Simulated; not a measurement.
# TaO₃: a line through an energy map, part 2 of 3

How does the energy of TaO₃ (Pm-3m, No. 221; 4 atoms in the cell) vary with amplitude of mode 4 (144 cm⁻¹), at strain +e along z and -e/2 along x and y = 2.33 %?

DFT PBE, scalar-relativistic, plane waves, PAW. Earlier steps stand in the parts before.

## (6) Grid point (−0.175 Å, 2.33 %)

input.yaml

```yaml
crystal:
  lattice:
    - [3.9100842695, 0.0, 0.0]
    - [0.0, 3.9100842695, 0.0]
    - [0.0, 0.0, 4.04835254]
  atoms:
    - { symbol: Ta, position: [0.5100442132, 0.5, 0.5] }
    - { symbol: O, position: [-0.0250291137, 0.5, 0.5], spin: 0.35 }
    - { symbol: O, position: [0.4557147857, 0.5, 0.0], spin: 0.35 }
    - { symbol: O, position: [0.4557147857, 0.0, 0.5], spin: 0.35 }
basis:
  ecutwfc: 520.0
kpoints:
  mp_grid: { grid: [10, 10, 10] }
hamiltonian:
  xc: pbe
scf:
  occupations: { method: gaussian, width: 0.15 }
output:
  forces: true
  stress: true
  eigenvalues: true
  populations: true
  write_density: true
  write_potential: true
  elf: true
  volumetric_format: npy
magnetization:
  spin_polarized: true
```

The run is started by

```console
$ dft run input.yaml --threads 4 --pin off --max-ram 8192MiB --backend cpu --events-out ev --progress --plain --runs-dir out
```

What it wrote:

```text
[... 43 lines left out ...]
SCF 1 converged in 14 iterations: F = -11635.999230 eV  dr2 = 4.57e-9
SCF converged after 14 iterations
Magnetization: 0.9454 μB (15.9727 up, 15.0273 down)
Absolute magnetization: 1.1313 μB (∫|ρ↑−ρ↓|, with the PAW one-centre terms)
Spin contamination: 0.0069 ħ² per cell (⟨S²⟩ above its minimum at these occupations)
Per-site moments (μB) at R_I (Å): [(-0.031247841222828608, 0.7498847692707024), (0.21047969096967928, 0.7498847692707024), (0.40926294517816547, 0.8395583222339331), (0.2939620777994508, 0.8112017148093907)]
Free energy (F): -11635.999230 eV
Harris-Foulkes:  -11635.999230 eV  (|F-HF|=3.89e-9)
Internal energy: -11635.972809 eV  (E = F + TS)
E sigma→0 (E₀):  -11635.986020 eV
Entropy (-TS):   -0.026421 eV (-6.605 meV/atom)
Fermi energy:    4.046419 eV
--- Per-component energies (eV) ---
  E_band       = -346.705350
  E_kinetic    = 881.531875
  E_local      = -2570.555707  (includes V_loc(G=0)·N_el)
  E_nonlocal   = 159.635115
  E_hartree    = 941.610417
  E_xc         = -435.687019
  E_vxc        = -480.735764  (∫ρ·V_xc dr)
  E_paw        = -8870.654561  (= ΣΔE_a)
  E_vpaw       = -219.804035  (= ΣTr[D̂ρ^β])
  E_aug_tail   = 0.002405  (compensation charges beyond the density's cutoff)
  E_ewald      = -1741.855334
  E_smearing   = -0.026421  (= −TS)
  E_closure    = -0.000000  (closes the sum)
  Σ components = -11635.999230   (vs F -11635.999230, Δ=0.00e0)
--- Forces (eV/Å), atoms counted from 1 ---
  atom   1  Ta    -1.79144281     0.00000000     0.00000000
  atom   2  O      1.12446046     0.00000000    -0.00000000
  atom   3  O      0.44817193     0.00000000    -0.00000000
  atom   4  O      0.21880330     0.00000000    -0.00000000
  max |Σ_I F_I| component: 7.12e-6 eV/Å
--- Stress (GPa, compression-positive) ---
       10.666462       0.000000       0.000000
        0.000000       2.569068       0.000000
        0.000000       0.000000      -8.672958
  P = ⅓ Tr σ = 1.5209 GPa (15.209 kbar)
--- Band table (eV; the first three rows and the last of 432) ---
  k-point 0 ↑: bands = ["-62.8804", "-29.5150", "-29.4234", "-29.3816", "-13.5369", "-12.8710", "-12.7278", "1.4991", "1.6854", "1.8519", "2.7756", "2.8065", "3.0235", "3.1681", "3.1763", "3.2856", "7.1780", "7.8342", "7.9753", "10.5655", "11.4625"]
  k-point 1 ↑: bands = ["-62.8804", "-29.5147", "-29.4232", "-29.3889", "-13.5112", "-12.8687", "-12.6762", "1.3071", "1.6897", "1.8577", "2.6077", "2.8017", "2.9623", "3.0520", "3.0955", "3.3268", "7.3907", "7.8754", "7.9817", "10.8287", "11.7317"]
  k-point 2 ↑: bands = ["-62.8803", "-29.5141", "-29.4225", "-29.4080", "-13.4551", "-12.8641", "-12.5211", "0.7481", "1.7035", "1.8658", "2.3305", "2.6995", "2.8279", "2.8581", "2.9701", "3.2770", "7.8892", "8.0213", "8.1660", "11.3274", "12.1364"]
  k-point 215 ↓: bands = ["-62.9184", "-29.6639", "-29.5801", "-29.5025", "-11.3609", "-11.3508", "-11.2409", "-1.1551", "-1.0344", "-0.5467", "0.1797", "0.4743", "0.5387", "4.6270", "4.6780", "4.7982", "10.8507", "11.1340", "11.3877", "13.9118", "15.8212"]
--- Löwdin populations: 4 sites ---
  site symbol       q [e]    m [muB]
     0     Ta     11.2313    -0.1266
     1      O      6.5406     0.2553
     2      O      6.5460     0.4787
     3      O      6.5520     0.3443
  spilling = 0.004196 (of n_electrons = 31.000000)
```

Run time: 40 s. Hardware: 4 threads of Arm Neoverse V1, shared host; peak memory 0.93 GiB.

By site:

| atom | moment in the atom's sphere (μB) | Löwdin electrons |
| --- | --- | --- |
| Ta1 | -0.03 | 11.23 |
| O2 | 0.21 | 6.54 |
| O3 | 0.41 | 6.55 |
| O4 | 0.29 | 6.55 |

Density in a lattice plane of the grid's cell (edges 3.91 and 4.05 Å, at 0.500 of the third edge), which holds Ta and O.

Values in e/Å³, 12 rows by 12 columns:
```
0.02 0.04 0.13 0.48 2.12 4.75 4.78 1.99 0.51 0.13 0.05 0.02
0.06 0.06 0.10 0.26 0.78 1.52 1.57 0.81 0.31 0.12 0.07 0.07
0.26 0.19 0.14 0.17 0.37 0.69 0.87 0.61 0.30 0.18 0.20 0.25
1.19 0.72 0.35 0.25 0.66 1.84 2.73 2.13 0.90 0.41 0.64 1.07
4.99 2.65 0.86 0.50 1.94 4.01 4.35 4.25 2.48 0.95 1.91 4.27
7.34 4.17 1.21 0.68 2.66 4.45 3.30 4.30 3.21 1.29 2.88 6.48
4.99 2.65 0.86 0.50 1.94 4.01 4.35 4.25 2.48 0.95 1.91 4.27
1.19 0.72 0.35 0.25 0.66 1.84 2.73 2.13 0.90 0.41 0.64 1.07
0.26 0.19 0.14 0.17 0.37 0.69 0.87 0.61 0.30 0.18 0.20 0.25
0.06 0.06 0.10 0.26 0.78 1.52 1.57 0.81 0.31 0.12 0.07 0.07
0.02 0.04 0.13 0.48 2.12 4.75 4.78 1.99 0.51 0.13 0.05 0.02
0.02 0.04 0.15 0.64 3.36 7.02 7.02 3.06 0.66 0.14 0.04 0.02
```
Columns run along the first of these edges and rows up along the second, over one cell in 12 and 12 even steps from the bottom left corner. Atoms in the plane (fractional): Ta at (0.51, 0.50), O at (0.97, 0.50), O at (0.46, 0.00).

ELF in the same plane.

Values, 12 rows by 12 columns:
```
0.01 0.04 0.30 0.72 0.82 0.72 0.72 0.81 0.69 0.29 0.05 0.02
0.13 0.05 0.10 0.43 0.71 0.77 0.74 0.63 0.39 0.12 0.08 0.14
0.54 0.34 0.12 0.10 0.21 0.26 0.26 0.19 0.11 0.11 0.35 0.55
0.80 0.76 0.43 0.08 0.26 0.58 0.70 0.66 0.34 0.19 0.67 0.80
0.66 0.82 0.65 0.13 0.61 0.69 0.42 0.63 0.59 0.25 0.76 0.73
0.35 0.79 0.71 0.16 0.69 0.53 0.01 0.36 0.61 0.28 0.76 0.53
0.66 0.82 0.65 0.13 0.61 0.69 0.42 0.63 0.59 0.25 0.76 0.73
0.80 0.76 0.43 0.08 0.26 0.58 0.70 0.66 0.34 0.19 0.67 0.80
0.54 0.34 0.12 0.10 0.21 0.26 0.26 0.19 0.11 0.11 0.35 0.55
0.13 0.05 0.10 0.43 0.71 0.77 0.74 0.63 0.39 0.12 0.08 0.14
0.01 0.04 0.30 0.72 0.82 0.72 0.72 0.81 0.69 0.29 0.05 0.02
0.01 0.07 0.44 0.78 0.78 0.40 0.39 0.77 0.74 0.41 0.08 0.01
```
Columns run along the first of these edges and rows up along the second, over one cell in 12 and 12 even steps from the bottom left corner. Atoms in the plane (fractional): Ta at (0.51, 0.50), O at (0.97, 0.50), O at (0.46, 0.00).

Both are smooth fields of the valence electrons: close to the nuclei they are not physical.

Spin density (up less down) in a lattice plane of the grid's cell (edges 3.91 and 4.05 Å, at 0.500 of the third edge), which holds Ta and O.

Values in e/Å³, 12 rows by 12 columns:
```
 0.00  0.00  0.01  0.04  0.15  0.16  0.15  0.13  0.03  0.01  0.00  0.00
 0.00  0.00  0.00  0.01  0.02  0.01  0.01  0.02  0.01  0.00  0.00  0.00
 0.01  0.01  0.00  0.00  0.00 -0.01 -0.01 -0.01 -0.01  0.00  0.00  0.01
 0.07  0.03  0.00  0.00 -0.01 -0.01 -0.01 -0.01 -0.01  0.00  0.02  0.06
 0.32  0.07  0.00  0.00 -0.01 -0.01 -0.01 -0.01 -0.01  0.00  0.03  0.21
 0.31  0.03  0.00  0.00 -0.01 -0.01 -0.01 -0.01 -0.01  0.00  0.01  0.16
 0.32  0.07  0.00  0.00 -0.01 -0.01 -0.01 -0.01 -0.01  0.00  0.03  0.21
 0.07  0.03  0.00  0.00 -0.01 -0.01 -0.01 -0.01 -0.01  0.00  0.02  0.06
 0.01  0.01  0.00  0.00  0.00 -0.01 -0.01 -0.01 -0.01  0.00  0.00  0.01
 0.00  0.00  0.00  0.01  0.02  0.01  0.01  0.02  0.01  0.00  0.00  0.00
 0.00  0.00  0.01  0.04  0.15  0.16  0.15  0.13  0.03  0.01  0.00  0.00
 0.00  0.00  0.01  0.06  0.38  0.67  0.65  0.32  0.06  0.01  0.00  0.00
```
Columns run along the first of these edges and rows up along the second, over one cell in 12 and 12 even steps from the bottom left corner. Atoms in the plane (fractional): Ta at (0.51, 0.50), O at (0.97, 0.50), O at (0.46, 0.00).

Outside the cores ELF peaks at 0.85 in the shell around O, 0.6 Å from O; 0.83 beside O, off the lines to its neighbours, 0.6 Å from O.

That is 0.17 eV from the zero.

## (7) Point (−0.117 Å, 2.33 %)

input.yaml, as its differences from that of step 6:

```diff
@@ -6,6 +6,6 @@
   atoms:
-    - { symbol: Ta, position: [0.5100442132, 0.5, 0.5] }
-    - { symbol: O, position: [-0.0250291137, 0.5, 0.5], spin: 0.35 }
-    - { symbol: O, position: [0.4557147857, 0.5, 0.0], spin: 0.35 }
-    - { symbol: O, position: [0.4557147857, 0.0, 0.5], spin: 0.35 }
+    - { symbol: Ta, position: [0.5066961421, 0.5, 0.5] }
+    - { symbol: O, position: [-0.0166860758, 0.5, 0.5], spin: 0.35 }
+    - { symbol: O, position: [0.4704765238, 0.5, 0.0], spin: 0.35 }
+    - { symbol: O, position: [0.4704765238, 0.0, 0.5], spin: 0.35 }
 basis:
```

The run is started by

```console
$ dft run input.yaml --threads 4 --pin off --max-ram 8192MiB --backend cpu --events-out ev --progress --plain --runs-dir out
```

What it wrote:

```text
Warning: RAYON_NUM_THREADS=4 ignored (pool sized by the plan → 4); use --threads N
[... 9 set-up lines as earlier in the session ...]
Crystal: 4 atoms, lattice volume = 61.894 Å³
Basis set: ecut = 520 eV, 1663 PW (Γ), exchange–correlation on 60×60×64 points (8 copies of the dense FFT grid, shifted against one another)
Bands: 21, of which v1, the nominal top of the filled ones, is band 16 counted from 1 (15 counted from 0)
[... 2 set-up lines as earlier in the session ...]
Magnetic group: BNS 25.57 (UNI 155), of the structure as read, at distance tolerance 4.0e-5 Å
k-points: 216 of 1000 (time reversal used)
[... 6 set-up lines as earlier in the session ...]
Starting moments: Σ|m| = 1.05 μB on 3 of 4 sites
[... 2 set-up lines as earlier in the session ...]
SCF iter   1: F=—  HF=-11631.583226 eV  |F-HF|=—  |Δ(HF+E_count)|=         —  Δρ=3.51e-2 (↑3.17e-2 ↓3.51e-2)  dr2=2.59e0  dr2_m=6.95e-2  M=0.450 μB ∫|m|=0.584 μB  β_m=0.30  ethr=3.10e-3  ⟨swp⟩=5.1  Hψ=43675  notcnv=0
Mixer restart at iter 1: flushing history
preconditioner: auto → Kerker (q_TF=auto, 2.431 Å⁻¹)  [metal: Δε(μ)=0.006 eV  Ē_g=11.683 eV  σ=0.150 eV  W_gap=0.02  n_scr=18 (ndim 8)  ℏωp=22.6 eV  f_vac=0.132  D(μ)=2.33/eV (n_scr^D=18)]
spin=Collinear: Kerker preconditioning applied to the charge; magnetization (m = ρ↑ − ρ↓) channel mixes plain (no charge-response kernel on spin).
SCF iter   2: F=—  HF=-11632.649782 eV  |F-HF|=—  |Δ(HF+E_count)|=    1.07e0  Δρ=2.53e-2 (↑1.78e-2 ↓2.53e-2)  dr2=1.04e0  dr2_m=2.89e-2  M=0.504 μB ∫|m|=0.633 μB  β_m=0.50  ethr=3.10e-3  ⟨swp⟩=2.0  Hψ=14236  notcnv=0  defer=212
SCF iter   3: F=—  HF=-11635.539617 eV  |F-HF|=—  |Δ(HF+E_count)|=    2.89e0  Δρ=1.21e-2 (↑1.21e-2 ↓1.04e-2)  dr2=2.92e-1  dr2_m=1.17e-2  M=0.691 μB ∫|m|=0.817 μB  β_m=0.75  ethr=3.10e-3  ⟨swp⟩=2.5  Hψ=15173  notcnv=0  defer=432
SCF iter   4: F=—  HF=-11636.051311 eV  |F-HF|=—  |Δ(HF+E_count)|=   5.12e-1  Δρ=7.14e-3 (↑7.14e-3 ↓4.58e-3)  dr2=5.09e-2  dr2_m=1.25e-2  M=0.897 μB ∫|m|=1.050 μB  β_m=0.88  ethr=9.43e-4  ⟨swp⟩=2.8  Hψ=18826  notcnv=0  defer=432
SCF iter   5: F=—  HF=-11636.064120 eV  |F-HF|=—  |Δ(HF+E_count)|=   1.28e-2  Δρ=2.20e-3 (↑2.20e-3 ↓1.82e-3)  dr2=8.53e-3  dr2_m=1.11e-3  M=0.953 μB ∫|m|=1.151 μB  β_m=0.88  ethr=1.64e-4  ⟨swp⟩=2.1  Hψ=15444  notcnv=0  defer=432
SCF iter   6: F=—  HF=-11636.067877 eV  |F-HF|=—  |Δ(HF+E_count)|=   3.76e-3  Δρ=1.04e-3 (↑1.04e-3 ↓8.56e-4)  dr2=3.28e-3  dr2_m=1.22e-4  M=0.948 μB ∫|m|=1.144 μB  β_m=0.94  ethr=2.75e-5  ⟨swp⟩=1.9  Hψ=10571  notcnv=0  defer=432
SCF iter   7: F=—  HF=-11636.071585 eV  |F-HF|=—  |Δ(HF+E_count)|=   3.71e-3  Δρ=3.25e-4 (↑3.25e-4 ↓2.37e-4)  dr2=2.55e-4  dr2_m=5.75e-6  M=0.945 μB ∫|m|=1.139 μB  β_m=0.93  ethr=1.06e-5  ⟨swp⟩=2.0  Hψ=13213  notcnv=0  defer=432
SCF iter   8: F=—  HF=-11636.071893 eV  |F-HF|=—  |Δ(HF+E_count)|=   3.08e-4  Δρ=2.10e-4 (↑1.04e-4 ↓2.10e-4)  dr2=3.14e-5  dr2_m=4.76e-6  M=0.945 μB ∫|m|=1.138 μB  β_m=0.96  ethr=8.22e-7  ⟨swp⟩=2.0  Hψ=14391  notcnv=0  defer=432
SCF iter   9: F=—  HF=-11636.072247 eV  |F-HF|=—  |Δ(HF+E_count)|=   3.54e-4  Δρ=7.65e-5 (↑3.69e-5 ↓7.65e-5)  dr2=5.15e-6  dr2_m=1.10e-6  M=0.945 μB ∫|m|=1.138 μB  β_m=0.98  ethr=1.01e-7  ⟨swp⟩=2.1  Hψ=14560  notcnv=0  defer=432
SCF iter  10: F=—  HF=-11636.072250 eV  |F-HF|=—  |Δ(HF+E_count)|=   2.13e-6  Δρ=2.13e-5 (↑2.13e-5 ↓2.04e-5)  dr2=5.44e-7  dr2_m=5.27e-8  M=0.945 μB ∫|m|=1.137 μB  β_m=0.98  ethr=1.66e-8  ⟨swp⟩=2.0  Hψ=13363  notcnv=0  defer=432
SCF iter  11: F=—  HF=-11636.072250 eV  |F-HF|=—  |Δ(HF+E_count)|=   4.46e-7  Δρ=1.11e-5 (↑1.01e-5 ↓1.11e-5)  dr2=1.26e-7  dr2_m=2.14e-8  M=0.945 μB ∫|m|=1.137 μB  β_m=0.96  ethr=1.75e-9  ⟨swp⟩=2.0  Hψ=14125  notcnv=0  defer=432
SCF iter  12: F=—  HF=-11636.072250 eV  |F-HF|=—  |Δ(HF+E_count)|=   6.50e-8  Δρ=4.49e-6 (↑4.49e-6 ↓3.69e-6)  dr2=2.53e-8  dr2_m=4.54e-9  M=0.945 μB ∫|m|=1.137 μB  β_m=0.98  ethr=4.05e-10  ⟨swp⟩=2.0  Hψ=13675  notcnv=0  defer=432
SCF iter  13: F=-11636.072250 eV  HF=-11636.072250 eV  |F-HF|=1.34e-8  |Δ(HF+E_count)|=   9.47e-9  Δρ=3.73e-6 (↑1.95e-6 ↓3.73e-6)  dr2=1.59e-8  dr2_m=8.31e-10  M=0.945 μB ∫|m|=1.137 μB  ethr=8.15e-11  ⟨swp⟩=11.5  Hψ=59387  notcnv=0
SCF 1 converged in 13 iterations: F = -11636.072250 eV  dr2 = 1.59e-8
SCF converged after 13 iterations
Magnetization: 0.9448 μB (15.9724 up, 15.0276 down)
Absolute magnetization: 1.1372 μB (∫|ρ↑−ρ↓|, with the PAW one-centre terms)
Spin contamination: 0.0070 ħ² per cell (⟨S²⟩ above its minimum at these occupations)
Per-site moments (μB) at R_I (Å): [(-0.03469704897797199, 0.7687414730956903), (0.2411703222144347, 0.7687414730956903), (0.3944075207216781, 0.8370138621829049), (0.28218021336910654, 0.808568025068876)]
Free energy (F): -11636.072250 eV
Harris-Foulkes:  -11636.072250 eV  (|F-HF|=1.34e-8)
Internal energy: -11636.045292 eV  (E = F + TS)
E sigma→0 (E₀):  -11636.058771 eV
Entropy (-TS):   -0.026958 eV (-6.739 meV/atom)
Fermi energy:    4.055882 eV
--- Per-component energies (eV) ---
  E_band       = -347.257684
  E_kinetic    = 881.269478
  E_local      = -2571.895518  (includes V_loc(G=0)·N_el)
  E_nonlocal   = 159.383248
  E_hartree    = 942.172566
  E_xc         = -435.657304
  E_vxc        = -480.703973  (∫ρ·V_xc dr)
  E_paw        = -8870.542934  (= ΣΔE_a)
  E_vpaw       = -219.657881  (= ΣTr[D̂ρ^β])
  E_aug_tail   = 0.002383  (compensation charges beyond the density's cutoff)
  E_ewald      = -1740.777212
  E_smearing   = -0.026958  (= −TS)
  E_closure    = -0.000000  (closes the sum)
  Σ components = -11636.072250   (vs F -11636.072250, Δ=0.00e0)
--- Forces (eV/Å), atoms counted from 1 ---
  atom   1  Ta    -0.89851502     0.00000000     0.00000000
  atom   2  O      0.51787372     0.00000000    -0.00000000
  atom   3  O      0.28063813     0.00000000    -0.00000000
  atom   4  O      0.09998850     0.00000000    -0.00000000
  max |Σ_I F_I| component: 1.47e-5 eV/Å
--- Stress (GPa, compression-positive) ---
        7.354824       0.000000       0.000000
        0.000000       3.708201       0.000000
        0.000000       0.000000      -8.300758
  P = ⅓ Tr σ = 0.9208 GPa (9.208 kbar)
--- Band table (eV; the first three rows and the last of 432) ---
  k-point 0 ↑: bands = ["-62.9385", "-29.5175", "-29.4795", "-29.4347", "-13.5539", "-12.9283", "-12.7565", "1.5275", "1.7331", "1.8067", "2.9285", "2.9909", "3.0628", "3.2163", "3.2479", "3.3455", "7.1411", "7.4549", "7.5378", "10.6309", "11.4176"]
  k-point 1 ↑: bands = ["-62.9385", "-29.5172", "-29.4792", "-29.4420", "-13.5291", "-12.9270", "-12.6999", "1.3480", "1.7361", "1.8107", "2.7616", "2.9429", "2.9873", "3.1041", "3.1628", "3.3503", "7.3610", "7.5453", "7.5875", "10.9054", "11.6960"]
  k-point 2 ↑: bands = ["-62.9384", "-29.5165", "-29.4785", "-29.4613", "-13.4759", "-12.9238", "-12.5319", "0.7837", "1.7454", "1.8178", "2.4120", "2.7111", "2.8083", "2.9586", "3.0928", "3.3058", "7.5504", "7.9130", "8.0168", "11.4106", "11.9658"]
  k-point 215 ↓: bands = ["-62.9781", "-29.6724", "-29.6379", "-29.5573", "-11.3510", "-11.3463", "-11.2373", "-1.2231", "-1.1407", "-0.6529", "0.1428", "0.4595", "0.4858", "4.6594", "4.7147", "4.7672", "11.0027", "11.1325", "11.4176", "13.8014", "16.3045"]
--- Löwdin populations: 4 sites ---
  site symbol       q [e]    m [muB]
     0     Ta     11.2236    -0.1300
     1      O      6.5473     0.2895
     2      O      6.5478     0.4613
     3      O      6.5524     0.3304
  spilling = 0.004163 (of n_electrons = 31.000000)
```

Wall time 36 s (4 threads of Arm Neoverse V1, shared host); peak memory 0.93 GiB.

Per atom:

| atom | moment in the atom's sphere (μB) | Löwdin electrons |
| --- | --- | --- |
| Ta1 | -0.03 | 11.22 |
| O2 | 0.24 | 6.55 |
| O3 | 0.39 | 6.55 |
| O4 | 0.28 | 6.55 |

Density in a lattice plane of the grid's cell (edges 3.91 and 4.05 Å, at 0.500 of the third edge), which holds Ta and O.

Ten even steps from '0' (0.01 e/Å³) to '9' (7.51 e/Å³):
```
000000012578864210000000
000000001345542100000000
000000001122221000000000
000000000011110000000000
000000000001110000000000
000000000112221100000000
221000001233443210001112
543110012345555421011345
875310013455555532112478
986311013555455542113589
875310013455555532112478
543110012345555421011345
221000001233443210001112
000000000112221100000000
000000000001110000000000
000000000011110000000000
000000001122221000000000
000000001345542100000000
000000012578864210000000
000000013689974210000000
```
Columns run along the first of these edges and rows up along the second, over one cell in 24 and 20 even steps from the bottom left corner. Atoms in the plane (fractional): Ta at (0.51, 0.50), O at (0.98, 0.50), O at (0.47, 0.00).

ELF in the same plane.

Values, 12 rows by 12 columns:
```
0.01 0.03 0.22 0.67 0.82 0.74 0.70 0.81 0.73 0.36 0.07 0.02
0.14 0.06 0.08 0.36 0.67 0.76 0.75 0.67 0.45 0.15 0.07 0.12
0.55 0.38 0.14 0.09 0.19 0.25 0.26 0.20 0.12 0.10 0.30 0.52
0.80 0.77 0.48 0.09 0.27 0.60 0.70 0.65 0.32 0.17 0.65 0.80
0.64 0.81 0.68 0.14 0.61 0.68 0.41 0.64 0.59 0.22 0.75 0.74
0.31 0.75 0.72 0.18 0.68 0.50 0.01 0.39 0.63 0.25 0.76 0.58
0.64 0.81 0.68 0.14 0.61 0.68 0.41 0.64 0.59 0.22 0.75 0.74
0.80 0.77 0.48 0.09 0.27 0.60 0.70 0.65 0.32 0.17 0.65 0.80
0.55 0.38 0.14 0.09 0.19 0.25 0.26 0.20 0.12 0.10 0.30 0.52
0.14 0.06 0.08 0.36 0.67 0.76 0.75 0.67 0.45 0.15 0.07 0.12
0.01 0.03 0.22 0.67 0.82 0.74 0.70 0.81 0.73 0.36 0.07 0.02
0.01 0.05 0.35 0.73 0.80 0.47 0.31 0.73 0.76 0.48 0.11 0.01
```
Columns run along the first of these edges and rows up along the second, over one cell in 12 and 12 even steps from the bottom left corner. Atoms in the plane (fractional): Ta at (0.51, 0.50), O at (0.98, 0.50), O at (0.47, 0.00).

Both are smooth fields of the valence electrons: close to the nuclei they are not physical.

Spin density (up less down) in a lattice plane of the grid's cell (edges 3.91 and 4.05 Å, at 0.500 of the third edge), which holds Ta and O.

Ten even steps from ' ' (-0.02 e/Å³) to '@' (0.66 e/Å³):
```
              ..--++++====++==::..              
                ......  ........                
                                                
                                                
                                                
                                                
::....                                      ..::
++--..                                    ..::==
**--..                                    ..--++
++::..                                      ::==
**--..                                    ..--++
++--..                                    ..::==
::....                                      ..::
                                                
                                                
                                                
                                                
                ......  ........                
              ..--++++====++==::..              
              ..==%%@@@@@@@@**--..              
```
Columns run along the first of these edges and rows up along the second, over one cell in 24 and 20 even steps from the bottom left corner. Atoms in the plane (fractional): Ta at (0.51, 0.50), O at (0.98, 0.50), O at (0.47, 0.00).

Outside the cores ELF peaks at 0.85 in the shell around O, 0.6 Å from O; 0.84 on the O–Ta line, 0.7 Å from O; 0.84 beside O, off the lines to its neighbours, 0.6 Å from O.

Energy on the map's scale: 0.10 eV.

## (8) Grid point (−0.058 Å, 2.33 %)

input.yaml

```yaml
crystal:
  lattice:
    - [3.9100842695, 0.0, 0.0]
    - [0.0, 3.9100842695, 0.0]
    - [0.0, 0.0, 4.04835254]
  atoms:
    - { symbol: Ta, position: [0.5033480711, 0.5, 0.5] }
    - { symbol: O, position: [-0.0083430379, 0.5, 0.5], spin: 0.35 }
    - { symbol: O, position: [0.4852382619, 0.5, 0.0], spin: 0.35 }
    - { symbol: O, position: [0.4852382619, 0.0, 0.5], spin: 0.35 }
basis:
  ecutwfc: 520.0
kpoints:
  mp_grid: { grid: [10, 10, 10] }
hamiltonian:
  xc: pbe
scf:
  occupations: { method: gaussian, width: 0.15 }
output:
  forces: true
  stress: true
  eigenvalues: true
  populations: true
magnetization:
  spin_polarized: true
```

The run is started by

```console
$ dft run input.yaml --threads 4 --pin off --max-ram 8192MiB --backend cpu --events-out ev --progress --plain --runs-dir out
```

What it wrote (excerpt; [...] marks lines left out):

```text
Warning: RAYON_NUM_THREADS=4 ignored (pool sized by the plan → 4); use --threads N
[...]
[... 4 set-up lines as earlier in the session ...]
[...]
Crystal: 4 atoms, lattice volume = 61.894 Å³
[...]
--- Band table (eV; the first three rows and the last of 432) ---
  k-point 0 ↑: bands = ["-62.9753", "-29.5231", "-29.5141", "-29.4676", "-13.5639", "-12.9631", "-12.7718", "1.5443", "1.7595", "1.7778", "3.0037", "3.0779", "3.0891", "3.2885", "3.3514", "3.3876", "7.1187", "7.2014", "7.2390", "10.6668", "11.3745"]
[...]
--- Löwdin populations: 4 sites ---
  site symbol       q [e]    m [muB]
     0     Ta     11.2181    -0.1326
     1      O      6.5516     0.3131
     2      O      6.5489     0.4511
     3      O      6.5529     0.3235
  spilling = 0.004147 (of n_electrons = 31.000000)
```

Run time: 33 s. Hardware: 4 threads of Arm Neoverse V1, shared host; peak memory 0.93 GiB.

Energy on the map's scale: 0.07 eV.

(Continued in part 3 of 3.)
